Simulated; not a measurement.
# Li: from a guess to a relaxed structure, part 3 of 4

Aim: relax a trial structure of Li and see where it ends, then test the end with a random kick.

DFT PBE, scalar-relativistic, plane waves, PAW. The steps go on from the part before.

## 4. Relaxing again on a mesh for the new cell

Contents of input.yaml:

```yaml
crystal:
  lattice:
    - [4.3431262187, -2.3284451412, 0.2273249784]
    - [4.3431262187, 2.3284451412, 0.2273249784]
    - [0.1369170912, 0.0, 3.010314587]
  atoms:
    - { symbol: Li, position: [0.3333494979, 0.3333494979, 0.6665712798] }
    - { symbol: Li, position: [0.6666505021, 0.6666505021, 0.3334287202] }
    - { symbol: Li, position: [0.0, 0.0, 0.0] }
basis:
  ecutwfc: 420
kpoints:
  mp_grid: { grid: [12, 12, 16] }
hamiltonian:
  xc: pbe
scf:
  occupations: { method: gaussian, width: 0.1 }
output:
  forces: true
  stress: true
  eigenvalues: true
  write_density: true
  write_potential: true
  elf: true
  volumetric_format: npy
relax:
  adjacent_minimum: "off"
  f_tol: 0.01
  max_steps: 80
  cell: { stress_tol: 0.05 }
```

The run is started by

```
dft run input.yaml --threads 1 --pin off --max-ram 2560MiB --backend cpu --events-out ev --progress --plain --runs-dir out
```

Log:

```text
Warning: RAYON_NUM_THREADS=1 ignored (pool sized by the plan → 1); use --threads N
Engine: dft, aarch64-unknown-linux-gnu
Pseudopotentials: kind: paw
Pseudopotential: Li, paw, valence charge 3, recommended cutoff 420 eV (normal), Li.paw
Functional definition: PBE
  parameter kappa = 0.804
  parameter beta = 0.06672455060314922
  exchange = pbe_x(kappa = kappa, mu = beta*pi^2/3)
  correlation = pbe_c(beta = beta)
Crystal: 3 atoms, lattice volume = 60.740 Å³
Basis set: ecut = 420 eV, 1179 PW (Γ), exchange–correlation on 72×72×48 points (8 copies of the dense FFT grid, shifted against one another)
Bands: 9, of which v1, the nominal top of the filled ones, is band 5 counted from 1 (4 counted from 0)
Symmetry: 4 space group operations
Space group: C2/m (ITA 12), of the structure as read, at distance tolerance 3.9e-5 Å
k-points: 632 of 2304
Non-local potential: Li, projectors of the file, l = 0: 3, l = 1: 2, l = 2: 1
PAW form: soft (Blöchl's): semilocal exchange-correlation on the pseudo side does not see the compensation charge
PAW one-centre angular grid: Li, 110 points (default); XC on 64 Gauss nodes
Initial density: superposition of atomic densities (neutral atoms: chi_scale 0, normalization atom), corrected by the library's trained network
Initial wavefunctions: pseudopotential atomic-orbital guess
Functional: x = pbe(κ = 0.804, μ = 0.2195149727645171), c = pbe(β = 0.06672455060314922)
SCF iter   1: F=—  HF=-614.062175 eV  |F-HF|=—  |Δ(HF+E_count)|=         —  Δρ=1.51e-4  dr2=1.02e-5  ethr=1.77e-3  ⟨swp⟩=4.0  Hψ=33197  notcnv=0
preconditioner: auto → none  [metal: Δε(μ)=0.006 eV  Ē_g=5.238 eV  σ=0.100 eV  W_gap=0.04  n_scr=6 (ndim 8)  ℏωp=8.3 eV  f_vac=0.000  D(μ)=1.51/eV (n_scr^D=8)  sad-step TF]
SCF iter   2: F=—  HF=-614.062044 eV  |F-HF|=—  |Δ(HF+E_count)|=   1.32e-4  Δρ=9.28e-5  dr2=4.30e-6  ethr=1.13e-7  ⟨swp⟩=2.0  Hψ=13076  notcnv=0
SCF iter   3: F=—  HF=-614.062047 eV  |F-HF|=—  |Δ(HF+E_count)|=   3.17e-6  Δρ=1.33e-5  dr2=1.01e-7  ethr=4.77e-8  ⟨swp⟩=2.2  Hψ=7390  notcnv=0
iter 4 did not close the SCF: its close was put off for the readings that it lacked (scf_convergence_deferred on its scf_iter line)
SCF iter   4: F=-614.062047 eV  HF=-614.062047 eV  |F-HF|=5.28e-10  |Δ(HF+E_count)|=   4.98e-8  Δρ=1.39e-6  dr2=7.59e-10  ethr=1.12e-9  ⟨swp⟩=2.4  Hψ=8199  notcnv=0
iter 5 did not close the SCF: its close was put off for the readings that it lacked (scf_convergence_deferred on its scf_iter line)
SCF iter   5: F=-614.062047 eV  HF=-614.062047 eV  |F-HF|=1.78e-11  |Δ(HF+E_count)|=  3.33e-10  Δρ=1.28e-7  dr2=3.09e-11  ethr=8.44e-12  ⟨swp⟩=2.0  Hψ=8312  notcnv=0
SCF iter   6: F=-614.062047 eV  HF=-614.062047 eV  |F-HF|=1.25e-12  |Δ(HF+E_count)|=  9.21e-12  Δρ=4.14e-8  dr2=1.50e-12  ethr=1.00e-12  ⟨swp⟩=3.8  Hψ=22114  notcnv=0
SCF 1 converged in 6 iterations: F = -614.062047 eV  dr2 = 1.50e-12
relax step   1: F+E_penalty+E_count = -614.06204706 eV  Δ(F+E_penalty+E_count) = +0.000e0 eV  max|allowed force component| = 2.881e-4 eV/Å  Δτ_max = 0.0000 Å  P = -0.005 GPa  Ω = 60.740 Å³  (6 SCF iters, accepted)
Crystal: 3 atoms, lattice volume = 60.728 Å³
Basis set: ecut = 420 eV, 1181 PW (Γ), exchange–correlation on 72×72×48 points (8 copies of the dense FFT grid, shifted against one another)
Initial density: handed on by an earlier stage of this run
Initial wavefunctions: those handed on with the density
iter 1 solved again at ethr=8.04e-9 eV; its pass at ethr=3.10e-3 eV (dr2=7.23e-7 eV) is discarded
SCF iter   1: F=—  HF=-614.062242 eV  |F-HF|=—  |Δ(HF+E_count)|=         —  Δρ=2.43e-5  dr2=5.05e-7  ethr=8.04e-9  ⟨swp⟩=2.0  Hψ=44282  notcnv=0
preconditioner: auto → none  [metal: Δε(μ)=0.003 eV  Ē_g=5.239 eV  σ=0.100 eV  W_gap=0.01  n_scr=6 (ndim 8)  ℏωp=8.3 eV  f_vac=0.000  D(μ)=1.52/eV (n_scr^D=8)]
SCF iter   2: F=—  HF=-614.062240 eV  |F-HF|=—  |Δ(HF+E_count)|=   2.30e-6  Δρ=1.27e-5  dr2=1.27e-7  ethr=5.61e-9  ⟨swp⟩=1.4  Hψ=6282  notcnv=0
SCF iter   3: F=-614.062240 eV  HF=-614.062240 eV  |F-HF|=1.59e-9  |Δ(HF+E_count)|=   6.45e-8  Δρ=1.59e-6  dr2=4.35e-9  ethr=6.58e-10  ⟨swp⟩=5.5  Hψ=20568  notcnv=0
SCF 2 converged in 3 iterations: F = -614.062240 eV  dr2 = 4.35e-9
relax step   2: F+E_penalty+E_count = -614.06223961 eV  Δ(F+E_penalty+E_count) = -1.925e-4 eV  max|allowed force component| = 8.689e-5 eV/Å  Δτ_max = 0.0003 Å  P = -0.002 GPa  Ω = 60.728 Å³  energy of the carried Pulay correction = +9.765e-8 eV  (3 SCF iters, dr2 threshold 5.92e-8 eV, accepted)
Crystal: 3 atoms, lattice volume = 60.713 Å³
Basis set: ecut = 420 eV, 1183 PW (Γ), exchange–correlation on 72×72×48 points (8 copies of the dense FFT grid, shifted against one another)
iter 1 solved again at ethr=1.14e-7 eV; its pass at ethr=3.10e-3 eV (dr2=1.02e-5 eV) is discarded
SCF iter   1: F=—  HF=-614.062421 eV  |F-HF|=—  |Δ(HF+E_count)|=         —  Δρ=7.56e-5  dr2=9.33e-6  ethr=1.14e-7  ⟨swp⟩=2.0  Hψ=44878  notcnv=0
preconditioner: auto → none  [metal: Δε(μ)=0.002 eV  Ē_g=5.238 eV  σ=0.100 eV  W_gap=0.01  n_scr=6 (ndim 8)  ℏωp=8.3 eV  f_vac=0.000  D(μ)=1.51/eV (n_scr^D=8)]
SCF iter   2: F=—  HF=-614.062418 eV  |F-HF|=—  |Δ(HF+E_count)|=   3.40e-6  Δρ=2.99e-5  dr2=6.87e-7  ethr=1.04e-7  ⟨swp⟩=1.2  Hψ=5857  notcnv=0
SCF iter   3: F=—  HF=-614.062418 eV  |F-HF|=—  |Δ(HF+E_count)|=   2.40e-7  Δρ=1.13e-5  dr2=9.62e-8  ethr=7.63e-9  ⟨swp⟩=1.0  Hψ=5692  notcnv=0
SCF iter   4: F=-614.062418 eV  HF=-614.062418 eV  |F-HF|=1.85e-10  |Δ(HF+E_count)|=   4.93e-8  Δρ=3.82e-7  dr2=3.07e-10  ethr=2.95e-10  ⟨swp⟩=5.7  Hψ=20827  notcnv=0
the search or the solves at the SCF's close seem to have found levels that the self-consistency loop had missed (the run counts 1). By its estimate they hold under 1e-12 electrons; where the run keeps them, the occupations were computed again with them
SCF 3 converged in 4 iterations: F = -614.062418 eV  dr2 = 3.07e-10
relax step   3: F+E_penalty+E_count = -614.06241811 eV  Δ(F+E_penalty+E_count) = -1.785e-4 eV  max|allowed force component| = 4.217e-3 eV/Å  Δτ_max = 0.0020 Å  P = +0.001 GPa  Ω = 60.713 Å³  energy of the carried Pulay correction = +2.679e-7 eV  (4 SCF iters, dr2 threshold 2.66e-8 eV, accepted)
[... from here on, the SCF cycles and remarks between the steps are left out ...]
relax step   4: F+E_penalty+E_count = -614.06215147 eV  Δ(F+E_penalty+E_count) = +2.666e-4 eV  max|allowed force component| = 2.444e-2 eV/Å  Δτ_max = 0.0136 Å  P = +0.003 GPa  Ω = 60.712 Å³  energy of the carried Pulay correction = +3.564e-7 eV  (5 SCF iters, rejected (line search))
relax step   5: F+E_penalty+E_count = -614.06244728 eV  Δ(F+E_penalty+E_count) = -2.917e-5 eV  max|allowed force component| = 9.294e-4 eV/Å  Δτ_max = 0.0024 Å  P = +0.000 GPa  Ω = 60.716 Å³  energy of the carried Pulay correction = +2.975e-7 eV  (5 SCF iters, accepted)
relax step   6: F+E_penalty+E_count = -614.06248052 eV  Δ(F+E_penalty+E_count) = -3.324e-5 eV  max|allowed force component| = 4.178e-3 eV/Å  Δτ_max = 0.0015 Å  P = -0.001 GPa  Ω = 60.719 Å³  energy of the carried Pulay correction = +3.593e-7 eV  (5 SCF iters, accepted)
relax step   7: F+E_penalty+E_count = -614.06265027 eV  Δ(F+E_penalty+E_count) = -1.698e-4 eV  max|allowed force component| = 2.232e-2 eV/Å  Δτ_max = 0.0085 Å  P = -0.005 GPa  Ω = 60.726 Å³  energy of the carried Pulay correction = +9.974e-7 eV  (4 SCF iters, dr2 threshold 6.74e-9 eV, accepted)
relax step   8: F+E_penalty+E_count = -614.06409411 eV  Δ(F+E_penalty+E_count) = -1.444e-3 eV  max|allowed force component| = 1.017e-3 eV/Å  Δτ_max = 0.0099 Å  P = +0.033 GPa  Ω = 60.539 Å³  energy of the carried Pulay correction = +3.086e-6 eV  (4 SCF iters, dr2 threshold 4.64e-8 eV, accepted)
relax step   9: F+E_penalty+E_count = -614.06592895 eV  Δ(F+E_penalty+E_count) = -1.835e-3 eV  max|allowed force component| = 3.863e-3 eV/Å  Δτ_max = 0.0022 Å  P = +0.098 GPa  Ω = 60.224 Å³  energy of the carried Pulay correction = +7.379e-6 eV  (4 SCF iters, dr2 threshold 4.67e-8 eV, accepted)
relax step  10: F+E_penalty+E_count = -614.06803485 eV  Δ(F+E_penalty+E_count) = -2.106e-3 eV  max|allowed force component| = 4.609e-3 eV/Å  Δτ_max = 0.0031 Å  P = +0.073 GPa  Ω = 60.287 Å³  energy of the carried Pulay correction = +9.310e-6 eV  (4 SCF iters, dr2 threshold 1.21e-7 eV, accepted)
relax step  11: F+E_penalty+E_count = -614.06796417 eV  Δ(F+E_penalty+E_count) = +7.068e-5 eV  max|allowed force component| = 1.271e-2 eV/Å  Δτ_max = 0.0102 Å  P = +0.022 GPa  Ω = 60.451 Å³  energy of the carried Pulay correction = +1.062e-5 eV  (4 SCF iters, dr2 threshold 4.04e-8 eV, rejected (line search))
relax step  12: F+E_penalty+E_count = -614.06836768 eV  Δ(F+E_penalty+E_count) = -3.328e-4 eV  max|allowed force component| = 5.011e-3 eV/Å  Δτ_max = 0.0051 Å  P = -0.013 GPa  Ω = 60.630 Å³  energy of the carried Pulay correction = +8.269e-6 eV  (6 SCF iters, accepted)
relax step  13: F+E_penalty+E_count = -614.06810688 eV  Δ(F+E_penalty+E_count) = +2.608e-4 eV  max|allowed force component| = 1.430e-2 eV/Å  Δτ_max = 0.0264 Å  P = -0.041 GPa  Ω = 60.752 Å³  energy of the carried Pulay correction = +7.497e-6 eV  (6 SCF iters, rejected (line search))
relax step  14: F+E_penalty+E_count = -614.06841758 eV  Δ(F+E_penalty+E_count) = -4.989e-5 eV  max|allowed force component| = 2.457e-3 eV/Å  Δτ_max = 0.0072 Å  P = -0.004 GPa  Ω = 60.591 Å³  energy of the carried Pulay correction = +8.453e-6 eV  (5 SCF iters, accepted)
Initial wavefunctions: pseudopotential atomic-orbital guess (no wavefunctions were taken with the density)
iter 1 solved again at ethr=3.22e-8 eV; its pass at ethr=3.10e-3 eV (dr2=2.89e-6 eV) is discarded
SCF iter   1: F=—  HF=-614.067979 eV  |F-HF|=—  |Δ(HF+E_count)|=         —  Δρ=4.36e-4  dr2=2.92e-6  ethr=3.22e-8  ⟨swp⟩=2.1  Hψ=47999  notcnv=0
SCF iter   2: F=—  HF=-614.068511 eV  |F-HF|=—  |Δ(HF+E_count)|=   5.32e-4  Δρ=2.18e-4  dr2=7.16e-7  ethr=3.22e-8  ⟨swp⟩=2.0  Hψ=8586  notcnv=0
SCF iter   3: F=—  HF=-614.068672 eV  |F-HF|=—  |Δ(HF+E_count)|=   1.61e-4  Δρ=6.86e-6  dr2=5.87e-9  ethr=7.96e-9  ⟨swp⟩=2.0  Hψ=8656  notcnv=0
SCF iter   4: F=-614.068673 eV  HF=-614.068673 eV  |F-HF|=3.04e-11  |Δ(HF+E_count)|=   1.44e-7  Δρ=2.47e-7  dr2=2.53e-11  ethr=1.00e-12  ⟨swp⟩=3.9  Hψ=24178  notcnv=0
SCF 15 converged in 4 iterations: F = -614.068673 eV  dr2 = 2.53e-11
relax step  15: F+E_penalty+E_count = -614.06867261 eV  Δ(F+E_penalty+E_count) = -2.550e-4 eV  max|allowed force component| = 2.458e-3 eV/Å  Δτ_max = 0.0000 Å  P = +0.007 GPa  Ω = 60.591 Å³  stress off target by 2.42e-2 GPa  SCF on the basis re-selected at this cell (its energy is not comparable with the rows above)  (4 SCF iters)
basis re-selected at this cell: Δ(F+E_penalty+E_count) = -2.550e-4 eV, ΔP = +0.011 GPa vs the last step (what re-selecting the basis moved, of the pressure what is left beyond the Pulay correction that the steps carried, after the strain that the cell walked since its last selection, with what the two solves' SCF thresholds leave and, on support functions, any second-order correction that the steps lacked; it is no measure of the basis error at this ecutwfc). This SCF's stress stands 2.42e-2 GPa from its target on what of the cell is left free (relax.cell.stress_tol is 5.00e-2 GPa) and its largest allowed force component is 2.46e-3 eV/Å (relax.f_tol is 1.00e-2 eV/Å): within both
SCF converged after 4 iterations
Free energy (F): -614.068673 eV
Harris-Foulkes:  -614.068673 eV  (|F-HF|=3.04e-11)
Internal energy: -614.061147 eV  (E = F + TS)
E sigma→0 (E₀):  -614.064910 eV
Entropy (-TS):   -0.007525 eV (-2.508 meV/atom)
Fermi energy:    1.025161 eV
--- Per-component energies (eV) ---
  E_band       = -273.809204
  E_kinetic    = 63.646676
  E_local      = -396.187122  (includes V_loc(G=0)·N_el)
  E_nonlocal   = -99.729441
  E_hartree    = 117.635494
  E_xc         = -30.220511
  E_vxc        = -38.902316  (∫ρ·V_xc dr)
  E_paw        = -63.035789  (= ΣΔE_a)
  E_vpaw       = -37.907989  (= ΣTr[D̂ρ^β])
  E_aug_tail   = 0.000020  (compensation charges beyond the density's cutoff)
  E_ewald      = -206.170473
  E_smearing   = -0.007525  (= −TS)
  E_closure    = 0.000000  (closes the sum)
  Σ components = -614.068673   (vs F -614.068673, Δ=0.00e0)
--- Forces (eV/Å), atoms counted from 1 ---
  atom   1  Li    -0.00245813     0.00000000     0.00008880
  atom   2  Li     0.00245813     0.00000000    -0.00008880
  atom   3  Li     0.00000000     0.00000000     0.00000000
  max |Σ_I F_I| component: 1.36e-20 eV/Å
--- Stress (GPa, compression-positive) ---
        0.021673       0.000000       0.008391
        0.000000       0.003123       0.000000
        0.008391       0.000000      -0.004158
  P = ⅓ Tr σ = 0.0069 GPa (0.069 kbar)
--- Band table (eV; the first three rows and the last of 632) ---
  k-point 0: bands = ["-45.4736", "-45.4512", "-45.4509", "-2.5438", "2.8229", "2.8285", "4.2163", "4.2218", "7.7565"]
  k-point 1: bands = ["-45.4731", "-45.4512", "-45.4507", "-2.4920", "2.5760", "3.1858", "4.0785", "4.4954", "7.4893"]
  k-point 2: bands = ["-45.4716", "-45.4510", "-45.4503", "-2.3363", "2.4313", "3.6557", "4.0741", "4.9067", "6.9061"]
  k-point 631: bands = ["-45.4537", "-45.4533", "-45.4497", "0.8831", "0.8848", "2.5120", "5.6875", "6.7935", "6.7940"]
--- Relaxed structure (14 steps of the walk, 11 accepted, 1 SCFs on fresh bases) ---
  F+E_penalty+E_count = -614.06867261 eV   max|allowed force component| = 2.458e-3 eV/Å   (the final SCF, on the basis selected at the relaxed cell)
  cell:  # Å, volume = 60.5911 Å³
    - [4.730952322748206, -2.182192634239415, 0.7026718772023124]
    - [4.730952322748206, 2.182192634239415, 0.7026718772023124]
    - [0.4788609948844633, -1.037144010947323e-18, 3.005643705618768]
  atoms:
    - { symbol: Li, position: [0.3334646577397017, 0.3334646577397017, 0.6666720929901868] }
    - { symbol: Li, position: [0.6665353422602983, 0.6665353422602983, 0.3333279070098134] }
    - { symbol: Li, position: [1.429099295262358e-22, 1.4290992952623732e-22, -7.505542031060565e-20] }
```

It took 4 min on 1 thread of Arm Neoverse V2, shared host; peak memory 0.66 GiB.

Step by step:

| step | energy from step 1 (eV/cell) | largest force component (eV/Å) | pressure (GPa) | volume (Å³) |
| --- | --- | --- | --- | --- |
| 1 | 0.0000 | 0.0003 | 0.00 | 60.74 |
| 2 | -0.0002 | 0.0001 | 0.00 | 60.73 |
| 3 | -0.0004 | 0.0042 | 0.00 | 60.71 |
| 4 | -0.0001 | 0.0244 | 0.00 | 60.71 |
| 5 | -0.0004 | 0.0009 | 0.00 | 60.72 |
| 6 | -0.0004 | 0.0042 | 0.00 | 60.72 |
| 7 | -0.0006 | 0.0223 | 0.00 | 60.73 |
| 8 | -0.0020 | 0.0010 | 0.03 | 60.54 |
| 9 | -0.0039 | 0.0039 | 0.10 | 60.22 |
| 10 | -0.0060 | 0.0046 | 0.07 | 60.29 |
| 11 | -0.0059 | 0.0127 | 0.02 | 60.45 |
| 12 | -0.0063 | 0.0050 | -0.01 | 60.63 |
| 13 | -0.0061 | 0.0143 | -0.04 | 60.75 |
| 14 | -0.0064 | 0.0025 | 0.00 | 60.59 |
| 15 | -0.0066 | 0.0025 | 0.01 | 60.59 |

Step 1 is the start. Step 15 repeats the geometry before it on a plane-wave basis chosen anew for that cell, so its energy need not be comparable with the rows above. Steps 4, 11, 13 were tried and not accepted.

|  | before | after | change |
| --- | --- | --- | --- |
| a (Å) | 4.933 | 5.257 | +6.6 % |
| b (Å) | 4.933 | 5.257 | +6.6 % |
| c (Å) | 3.013 | 3.044 | +1.0 % |
| α (°) | 85.06 | 74.12 | -12.9 % |
| β (°) | 85.06 | 74.12 | -12.9 % |
| γ (°) | 56.33 | 49.05 | -12.9 % |
| volume (Å³/atom) | 20.25 | 20.20 | -0.2 % |
| shortest distance (Å) | 2.969 | 3.039 | +2.4 % |
| space group (0.01 Å) | C2/m | Fmmm | changed |

Forces and stress were held to the start's 4 operations: a distortion of lower symmetry was not tested.

Density in a lattice plane of the grid's cell (edges 5.26 and 3.04 Å, at 0.000 of the third edge), which holds Li.

Ten even steps from '0' (0.05 e/Å³) to '9' (9.47 e/Å³):
```
541000000000000000000003
110000000000000000000000
000000000000000000000000
000000000000000000000000
000000000000000000000000
000000000000000000000000
000000000000000000000000
000000000000000000000000
000000000000000000000000
100000000000000000000001
530000000000000000000014
962000000000000000000026
```
Columns run along the first of these edges and rows up along the second, over one cell in 24 and 12 even steps from the bottom left corner. Atoms in the plane (fractional): Li at (0.00, 1.00).

ELF in the same plane.

Ten even steps from ' ' (0.00) to '@' (1.00):
```
@@@@##..  ..==++****++++++++++******++--    --%%
++++--    ..==++****++++++++++++******==::    ::
          ::==++****++++====++++********==::    
..    ..::==++******++++++==++++**********++--..
------====++********++++++++++++************++==
++++++++**********++++++++++++++**********++++++
--==++************++++++++++++********++====----
....--++**********++++==++++++******++==::..    
      ::==********++++====++++****++==::        
++::    ::==******++++++++++++****++==..    --++
@@%%--    --++******++++++++++****++==..  ..##@@
@@@@##..  ..==++****++++++++++****++==..  ..##@@
```
Columns run along the first of these edges and rows up along the second, over one cell in 24 and 12 even steps from the bottom left corner. Atoms in the plane (fractional): Li at (0.00, 1.00).

Both are smooth fields of the valence electrons: close to the nuclei they are not physical.

Outside the cores ELF peaks at 0.71 between the atoms, 2.1 Å from Li.

## 5. Kick test: the unmoved cell on a coarse mesh

Contents of input.yaml:

```yaml
crystal:
  lattice:
    - [0.4788609949, 0.0, 3.0056437056]
    - [4.7309523227, -2.1821926342, 0.7026718772]
    - [4.7309523227, 6.5465779027, 0.7026718772]
  atoms:
    - { symbol: Li, position: [0.666672093, 0.5001969866, 0.1667323289] }
    - { symbol: Li, position: [0.666672093, 0.0001969866, 0.6667323289] }
    - { symbol: Li, position: [0.333327907, 0.9998030134, 0.3332676711] }
    - { symbol: Li, position: [0.333327907, 0.4998030134, 0.8332676711] }
    - { symbol: Li, position: [1.0, 0.0, 0.0] }
    - { symbol: Li, position: [1.0, 0.5, 0.5] }
basis:
  ecutwfc: 420
kpoints:
  mp_grid: { grid: [8, 4, 4] }
hamiltonian:
  xc: pbe
scf:
  occupations: { method: gaussian, width: 0.2 }
  lower_state_search: "off"
output:
  forces: true
  stress: true
  eigenvalues: true
```

The run is started by

```
dft run input.yaml --threads 1 --pin off --max-ram 2560MiB --backend cpu --events-out ev --progress --plain --runs-dir out
```

Log, cut to the lines that bear on the results:

```text
Warning: RAYON_NUM_THREADS=1 ignored (pool sized by the plan → 1); use --threads N
[...]
[... 3 set-up lines as earlier in the session ...]
[...]
Crystal: 6 atoms, lattice volume = 121.182 Å³
Basis set: ecut = 420 eV, 2373 PW (Γ), exchange–correlation on 48×72×120 points (8 copies of the dense FFT grid, shifted against one another)
[...]
  atom   6  Li     0.00000000     0.00000000     0.00000000
[...]
--- Stress (GPa, compression-positive) ---
       -0.189791       0.107588       0.315242
        0.107588      -0.083804      -0.172330
        0.315242      -0.172330       0.343820
  P = ⅓ Tr σ = 0.0234 GPa (0.234 kbar)
--- Band table (eV; the first three rows and the last of 68) ---
  k-point 0: bands = ["-45.4730", "-45.4597", "-45.4594", "-45.4546", "-45.4506", "-45.4503", "-2.5438", "-0.7310", "-0.7308", "1.0218", "2.8236", "2.8291", "3.9575", "4.2165", "4.2219"]
[...]
```

Run time: 4.3 s. Hardware: 1 thread of Arm Neoverse V2, shared host; peak memory 0.37 GiB.

The cell holds 6 atoms, 2 times the relaxed one.

(Continued in part 4 of 4.)
